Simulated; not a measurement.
# CsEuCl3 (P4mm): the equilibrium volume, part 2 of 3

At what volume is CsEuCl3 (P4mm) free of pressure?

DFT PBE, scalar-relativistic, plane waves, PAW. The steps go on from the part before.

### Step 3. Relaxing cell and atoms (PBE, 4×4×4 mesh)

A COD entry behind a cell of this session may itself be a prediction, so a difference from it is no test against experiment.

input.yaml

```yaml
crystal:
  lattice:
    - [5.60656539, 0.0, 0.0]
    - [0.0, 5.60656539, 0.0]
    - [0.0, 0.0, 5.63766839]
  atoms:
    - { symbol: Cs, position: [0.0, 0.0, 0.0] }
    - { symbol: Eu, position: [0.5, 0.5, 0.512], spin: 7.42 }
    - { symbol: Cl, position: [0.5, 0.5, 0.974] }
    - { symbol: Cl, position: [0.0, 0.5, 0.5] }
    - { symbol: Cl, position: [0.5, 0.0, 0.5] }
basis:
  ecutwfc: 420
kpoints:
  mp_grid: { grid: [4, 4, 4] }
hamiltonian:
  xc: pbe
scf:
  occupations: { method: gaussian, width: 0.1 }
output:
  forces: true
  stress: true
  eigenvalues: true
  populations: true
  hubbard: { sites: [{ species: Eu, l: f }] }
magnetization:
  spin_polarized: true
relax:
  adjacent_minimum: "off"
  f_tol: 0.05
  max_steps: 80
  cell: { stress_tol: 0.5 }
```

On the command line:

```console
$ dft run input.yaml --threads 8 --pin off --max-ram 14336MiB --backend cpu --events-out ev --progress --plain --runs-dir out
```

Log:

```text
Warning: where an SCF of this run starts from atoms to list the orders of its open shells, Eu (site 1, from 0) starts with 6.32 μB on its 4f shell and 0.68 μB on its 5d shell, in the place of the 7.42 μB that the deck gives it: its open shells can hold no more by Hund's first rule. To start from spheres of the given moment, type scf.initial_density.shell_occupations: []
Warning: RAYON_NUM_THREADS=8 ignored (pool sized by the plan → 8); use --threads N
Eu: projections on atomic orbitals take those of the free atom [Kr 4d10] 4f7 5s2 5p6 5d0 6s2, of charge +0.00 (hamiltonian.pseudopotentials.projection_atoms); the dataset's partial waves leave at most 1.0e-3 of an orbital's norm unspanned inside its sphere
Engine: dft, x86_64-unknown-linux-gnu
Pseudopotentials: kind: paw
Pseudopotential: Cs, paw, valence charge 9, recommended cutoff 420 eV (normal), Cs.paw
Pseudopotential: Eu, paw, valence charge 17, recommended cutoff 420 eV (normal), Eu.paw
Pseudopotential: Cl, paw, valence charge 7, recommended cutoff 420 eV (normal), Cl.paw
Functional definition: PBE
  parameter kappa = 0.804
  parameter beta = 0.06672455060314922
  exchange = pbe_x(kappa = kappa, mu = beta*pi^2/3)
  correlation = pbe_c(beta = beta)
Crystal: 5 atoms, lattice volume = 177.212 Å³
Basis set: ecut = 420 eV, 3423 PW (Γ), exchange–correlation on 80×80×80 points (8 copies of the dense FFT grid, shifted against one another)
Bands: 33, of which v1, the nominal top of the filled ones, is band 24 counted from 1 (23 counted from 0)
Symmetry: 8 space group operations
Space group: P4mm (ITA 99), of the structure as read, at distance tolerance 5.6e-5 Å
Magnetic group: BNS 99.163 (UNI 823), of the structure as read, at distance tolerance 5.6e-5 Å
k-points: 18 of 64 (time reversal used)
Non-local potential: Cs, projectors of the file, l = 0: 3, l = 1: 2, l = 2: 2, l = 3: 2
Non-local potential: Eu, projectors of the file, l = 0: 3, l = 1: 2, l = 2: 2, l = 3: 3
Non-local potential: Cl, projectors of the file, l = 0: 2, l = 1: 2, l = 2: 2
PAW form: soft (Blöchl's): semilocal exchange-correlation on the pseudo side does not see the compensation charge
PAW one-centre angular grid: Cs, 194 points (default); XC on 64 Gauss nodes
PAW one-centre angular grid: Eu, 590 points (default); XC on 64 Gauss nodes
PAW one-centre angular grid: Cl, 110 points (default); XC on 64 Gauss nodes
Initial density: superposition of atomic densities (chi_scale 0.1, normalization cell, long waves kept (reshape's long-wave potential 0.01 eV rms))
Starting moments: Σ|m| = 7.42 μB on 1 of 5 sites
Initial wavefunctions: pseudopotential atomic-orbital guess
Functional: x = pbe(κ = 0.804, μ = 0.2195149727645171), c = pbe(β = 0.06672455060314922)
SCF iter   1: F=—  HF=-17685.793432 eV  |F-HF|=—  |Δ(HF+E_count)|=         —  Δρ=3.29e-2 (↑3.29e-2 ↓1.45e-2)  dr2=2.98e0  dr2_m=5.98e-1  M=6.966 μB ∫|m|=7.087 μB  β_m=0.30  ethr=3.10e-3  ⟨swp⟩=9.3  Hψ=6331  notcnv=0
Mixer restart at iter 1: flushing history
preconditioner: auto → Kerker (q_TF=auto, 2.187 Å⁻¹)  [metal: Δε(μ)=0.056 eV  Ē_g=8.364 eV  σ=0.100 eV  W_gap=0.30  n_scr=26 (ndim 8)  ℏωp=15.5 eV  f_vac=0.010  D(μ)=6.53/eV (n_scr^D=56)]
spin=Collinear: Kerker preconditioning applied to the charge; magnetization (m = ρ↑ − ρ↓) channel mixes plain (no charge-response kernel on spin).
SCF iter   2: F=—  HF=-17686.061465 eV  |F-HF|=—  |Δ(HF+E_count)|=   2.68e-1  Δρ=2.03e-2 (↑2.03e-2 ↓1.06e-2)  dr2=1.66e0  dr2_m=2.34e-1  M=6.964 μB ∫|m|=7.068 μB  β_m=0.50  ethr=3.10e-3  ⟨swp⟩=3.9  Hψ=2287  notcnv=0  defer=58
SCF iter   3: F=—  HF=-17686.446891 eV  |F-HF|=—  |Δ(HF+E_count)|=   3.85e-1  Δρ=1.22e-2 (↑1.22e-2 ↓4.34e-3)  dr2=6.08e-1  dr2_m=6.42e-2  M=6.969 μB ∫|m|=7.066 μB  β_m=0.62  ethr=3.10e-3  ⟨swp⟩=3.4  Hψ=2549  notcnv=0  defer=54
SCF iter   4: F=—  HF=-17686.829899 eV  |F-HF|=—  |Δ(HF+E_count)|=   3.83e-1  Δρ=3.11e-3 (↑3.11e-3 ↓3.01e-3)  dr2=7.62e-2  dr2_m=2.97e-3  M=6.999 μB ∫|m|=7.076 μB  β_m=0.81  ethr=1.29e-3  ⟨swp⟩=4.2  Hψ=3188  notcnv=0  defer=97
SCF iter   5: F=—  HF=-17686.856712 eV  |F-HF|=—  |Δ(HF+E_count)|=   2.68e-2  Δρ=1.30e-3 (↑1.30e-3 ↓7.67e-4)  dr2=7.00e-3  dr2_m=5.06e-4  M=7.000 μB ∫|m|=7.069 μB  β_m=0.90  ethr=1.62e-4  ⟨swp⟩=2.8  Hψ=2636  notcnv=0  defer=99
SCF iter   6: F=—  HF=-17686.866373 eV  |F-HF|=—  |Δ(HF+E_count)|=   9.66e-3  Δρ=3.30e-4 (↑3.30e-4 ↓3.05e-4)  dr2=1.73e-3  dr2_m=4.38e-6  M=7.000 μB ∫|m|=7.068 μB  β_m=0.95  ethr=1.49e-5  ⟨swp⟩=2.9  Hψ=2012  notcnv=0  defer=99
SCF iter   7: F=—  HF=-17686.867018 eV  |F-HF|=—  |Δ(HF+E_count)|=   6.45e-4  Δρ=2.19e-4 (↑2.19e-4 ↓8.16e-5)  dr2=2.85e-4  dr2_m=1.62e-5  M=7.000 μB ∫|m|=7.068 μB  β_m=0.98  ethr=3.68e-6  ⟨swp⟩=2.3  Hψ=1795  notcnv=0  defer=99
SCF iter   8: F=—  HF=-17686.867071 eV  |F-HF|=—  |Δ(HF+E_count)|=   5.25e-5  Δρ=6.37e-5 (↑6.37e-5 ↓3.29e-5)  dr2=5.12e-5  dr2_m=1.23e-6  M=7.000 μB ∫|m|=7.069 μB  β_m=0.99  ethr=6.06e-7  ⟨swp⟩=2.2  Hψ=1946  notcnv=0  defer=99
SCF iter   9: F=—  HF=-17686.868672 eV  |F-HF|=—  |Δ(HF+E_count)|=   1.60e-3  Δρ=1.81e-5 (↑1.81e-5 ↓1.47e-5)  dr2=5.06e-6  dr2_m=4.51e-8  M=7.000 μB ∫|m|=7.069 μB  β_m=0.99  ethr=1.09e-7  ⟨swp⟩=2.0  Hψ=1990  notcnv=0  defer=99
SCF iter  10: F=—  HF=-17686.868671 eV  |F-HF|=—  |Δ(HF+E_count)|=   5.81e-7  Δρ=1.38e-5 (↑1.38e-5 ↓5.74e-6)  dr2=7.08e-7  dr2_m=6.34e-8  M=7.000 μB ∫|m|=7.069 μB  β_m=1.00  ethr=1.08e-8  ⟨swp⟩=2.0  Hψ=1959  notcnv=0  defer=99
SCF iter  11: F=—  HF=-17686.868673 eV  |F-HF|=—  |Δ(HF+E_count)|=   1.05e-6  Δρ=1.08e-5 (↑1.08e-5 ↓2.17e-6)  dr2=2.74e-7  dr2_m=4.75e-8  M=7.000 μB ∫|m|=7.069 μB  β_m=0.92  ethr=1.51e-9  ⟨swp⟩=2.0  Hψ=2009  notcnv=0  defer=99
SCF iter  12: F=—  HF=-17686.868673 eV  |F-HF|=—  |Δ(HF+E_count)|=   2.21e-7  Δρ=1.45e-6 (↑1.45e-6 ↓1.26e-6)  dr2=2.67e-8  dr2_m=3.10e-10  M=7.000 μB ∫|m|=7.069 μB  β_m=0.96  ethr=5.82e-10  ⟨swp⟩=2.2  Hψ=1971  notcnv=0  defer=99
SCF iter  13: F=-17686.868673 eV  HF=-17686.868673 eV  |F-HF|=2.38e-9  |Δ(HF+E_count)|=   6.68e-8  Δρ=1.88e-6 (↑1.88e-6 ↓5.05e-7)  dr2=9.77e-9  dr2_m=1.25e-9  M=7.000 μB ∫|m|=7.069 μB  ethr=5.68e-11  ⟨swp⟩=13.3  Hψ=7044  notcnv=0
SCF 1 converged in 13 iterations: F = -17686.868673 eV  dr2 = 9.77e-9
relax step   1: F+E_penalty+E_count = -17686.86867283 eV  Δ(F+E_penalty+E_count) = +0.000e0 eV  max|allowed force component| = 1.211e0 eV/Å  Δτ_max = 0.0000 Å  P = +1.164 GPa  Ω = 177.212 Å³  (13 SCF iters, dr2 threshold 1.00e-7 eV, accepted)
[... 20 lines left out ...]
relax step   2: F+E_penalty+E_count = -17686.98444756 eV  Δ(F+E_penalty+E_count) = -1.158e-1 eV  max|allowed force component| = 2.307e-1 eV/Å  Δτ_max = 0.1643 Å  P = +0.337 GPa  Ω = 180.174 Å³  energy of the carried Pulay correction = -4.003e-4 eV  (9 SCF iters, dr2 threshold 5.00e-7 eV, accepted)
[... 13 lines left out ...]
relax step   3: F+E_penalty+E_count = -17686.99289118 eV  Δ(F+E_penalty+E_count) = -8.444e-3 eV  max|allowed force component| = 1.319e-1 eV/Å  Δτ_max = 0.0318 Å  P = +0.149 GPa  Ω = 181.777 Å³  energy of the carried Pulay correction = -6.140e-4 eV  (7 SCF iters, dr2 threshold 5.00e-7 eV, accepted)
[... 13 lines left out ...]
relax step   4: F+E_penalty+E_count = -17686.99720616 eV  Δ(F+E_penalty+E_count) = -4.315e-3 eV  max|allowed force component| = 6.087e-3 eV/Å  Δτ_max = 0.0501 Å  P = -0.005 GPa  Ω = 183.171 Å³  energy of the carried Pulay correction = -7.985e-4 eV  (7 SCF iters, dr2 threshold 5.00e-7 eV, accepted)
[... 10 lines left out ...]
relax step   5: F+E_penalty+E_count = -17686.99799531 eV  Δ(F+E_penalty+E_count) = -7.891e-4 eV  max|allowed force component| = 6.365e-3 eV/Å  Δτ_max = 0.0000 Å  P = -0.005 GPa  Ω = 183.171 Å³  stress off target by 9.74e-3 GPa  SCF on the basis re-selected at this cell (its energy is not comparable with the rows above)  (5 SCF iters)
basis re-selected at this cell: Δ(F+E_penalty+E_count) = -7.891e-4 eV, ΔP = +0.001 GPa vs the last step (what re-selecting the basis moved, of the pressure what is left beyond the Pulay correction that the steps carried, after the strain that the cell walked since its last selection, with what the two solves' SCF thresholds leave and, on support functions, any second-order correction that the steps lacked; it is no measure of the basis error at this ecutwfc). This SCF's stress stands 9.74e-3 GPa from its target on what of the cell is left free (relax.cell.stress_tol is 5.00e-1 GPa) and its largest allowed force component is 6.36e-3 eV/Å (relax.f_tol is 5.00e-2 eV/Å): within both
SCF converged after 5 iterations
Magnetization: 7.0000 μB (27.0000 up, 20.0000 down)
Absolute magnetization: 7.0690 μB (∫|ρ↑−ρ↓|, with the PAW one-centre terms)
Spin contamination: 0.0062 ħ² per cell (⟨S²⟩ above its minimum at these occupations)
Per-site moments (μB) at R_I (Å): [(0.0023881271101605485, 1.6466088723567198), (6.821096962477582, 1.1698248492998833), (-0.00874461463922521, 1.1698248492998833), (-0.008702177848074527, 1.1714730928892132), (-0.00870217784807216, 1.1714730928892132)]
Free energy (F): -17686.997995 eV
Harris-Foulkes:  -17686.997995 eV  (|F-HF|=1.20e-9)
Internal energy: -17686.997995 eV  (E = F + TS)
E sigma→0 (E₀):  -17686.997995 eV
Entropy (-TS):   -0.000000 eV (-0.000 meV/atom)
Fermi energy:    6.552519 eV
--- Per-component energies (eV) ---
  E_band       = -207.671471
  E_kinetic    = 976.242278
  E_local      = -3946.199103  (includes V_loc(G=0)·N_el)
  E_nonlocal   = 596.663163
  E_hartree    = 1550.606652
  E_xc         = -673.502873
  E_vxc        = -696.015199  (∫ρ·V_xc dr)
  E_paw        = -13436.988468  (= ΣΔE_a)
  E_vpaw       = -239.577338  (= ΣTr[D̂ρ^β])
  E_aug_tail   = 0.000265  (compensation charges beyond the density's cutoff)
  E_ewald      = -2753.819910
  E_smearing   = -0.000000  (= −TS)
  E_closure    = -0.000000  (closes the sum)
  Σ components = -17686.997995   (vs F -17686.997995, Δ=0.00e0)
--- Forces (eV/Å), atoms counted from 1 ---
  atom   1  Cs     0.00000000     0.00000000     0.00054750
  atom   2  Eu    -0.00000000     0.00000000    -0.00636012
  atom   3  Cl     0.00000000    -0.00000000     0.00166155
  atom   4  Cl    -0.00000000    -0.00000000     0.00208687
  atom   5  Cl     0.00000000     0.00000000     0.00208687
  max |Σ_I F_I| component: 2.27e-5 eV/Å
--- Stress (GPa, compression-positive) ---
       -0.009736      -0.000000       0.000000
       -0.000000      -0.009736      -0.000000
        0.000000      -0.000000       0.005495
  P = ⅓ Tr σ = -0.0047 GPa (-0.047 kbar)
--- Band table (eV; the first three rows and the last of 36) ---
  k-point 0 ↑: bands = ["-35.4135", "-17.4002", "-14.3566", "-14.3563", "-14.3563", "-10.6903", "-10.4976", "-10.4970", "-4.1937", "-4.1937", "-4.1936", "0.8432", "0.8432", "0.8437", "1.4314", "1.4314", "1.4318", "1.5957", "1.5957", "1.5959", "6.0910", "6.1386", "6.1387", "6.1387", "6.2266", "6.2266", "6.2268", "6.8472", "7.2837", "7.2845", "7.2845", "8.2680", "8.2687"]
[... 3 lines left out ...]
--- Relaxed structure (4 steps of the walk, 4 accepted, 1 SCFs on fresh bases) ---
  F+E_penalty+E_count = -17686.99799531 eV   max|allowed force component| = 6.365e-3 eV/Å   (the final SCF, on the basis selected at the relaxed cell)
  cell:  # Å, volume = 183.1711 Å³
    - [5.679789215053632, -3.30409342265437e-34, 1.388263300275125e-17]
    - [-1.3817117949281912e-34, 5.679789215053632, -1.4417862207946344e-34]
    - [1.3959648341777656e-17, -1.4497846786214813e-34, 5.677962563032349]
  atoms:
    - { symbol: Cs, position: [1.951643896458624e-19, 5.496213272596072e-35, 0.0009989636006187716] }
    - { symbol: Eu, position: [0.49999999999999994, 0.49999999999999994, 0.49771423108539753] }
    - { symbol: Cl, position: [0.49999999999999994, 0.49999999999999994, 0.9971784309851636] }
    - { symbol: Cl, position: [-9.662479621507003e-19, 0.49999999999999994, 0.4950541871644098] }
    - { symbol: Cl, position: [0.49999999999999994, 5.496213272596072e-35, 0.4950541871644098] }
--- Löwdin populations: 5 sites ---
  site symbol       q [e]    m [muB]
     0     Cs      8.1476     0.0018
     1     Eu     16.6030     7.0082
     2     Cl      7.3833    -0.0105
     3     Cl      7.3838    -0.0105
     4     Cl      7.3838    -0.0105
  spilling = 0.002096 (of n_electrons = 47.000000)
--- Occupation matrices: 1 shell (Löwdin-built; ε = 2.00e-2, provisional) ---
  Eu1 f_4F: site group C4v (4mm)
  Eu1 f_4F up     Tr n = 6.9703  λ = 0.993 0.993 0.993 0.997 0.997 0.997 0.998  [7× z3 0.14 (T1u 0.43) E(0.57)]
  Eu1 f_4F dn     Tr n = 0.0354  λ = 0.000 0.003 0.003 0.003 0.009 0.009 0.009  [7× z3 0.14 (T1u 0.43) E(0.57)]
  Tr n, λ and their labels are of the run-group-symmetrised matrices; stabiliser: 8 of 16 elements of G0×{1,Θ} (closed), max defect 7.3e-15 at τ = 4.2e-3
```

It took 18 s on 8 threads of AMD EPYC 7R43 (Zen 3), shared host; peak memory 0.79 GiB.

How the relaxation went:

| step | energy from step 1 (meV/atom) | largest force component (eV/Å) | pressure (GPa) | volume (Å³/atom) |
| --- | --- | --- | --- | --- |
| 1 | 0.0 | 1.211 | 1.16 | 35.442 |
| 2 | -23.2 | 0.231 | 0.34 | 36.035 |
| 3 | -24.8 | 0.132 | 0.15 | 36.355 |
| 4 | -25.7 | 0.006 | -0.01 | 36.634 |
| 5 | -25.9 | 0.006 | 0.00 | 36.634 |

Step 1 is the start. Step 5 repeats the geometry before it on a plane-wave basis chosen anew for the final cell, which shifts the energy by -0.2 meV/atom. The run keeps the 8 symmetry operations that it found, so it can't reach a distortion that breaks them.

In short: volume 36.634 Å³/atom, pressure 0.00 GPa, mesh gap 0.62 eV, spin moments in the atoms' spheres Eu 6.82 μB.

(Continued in part 3 of 3.)
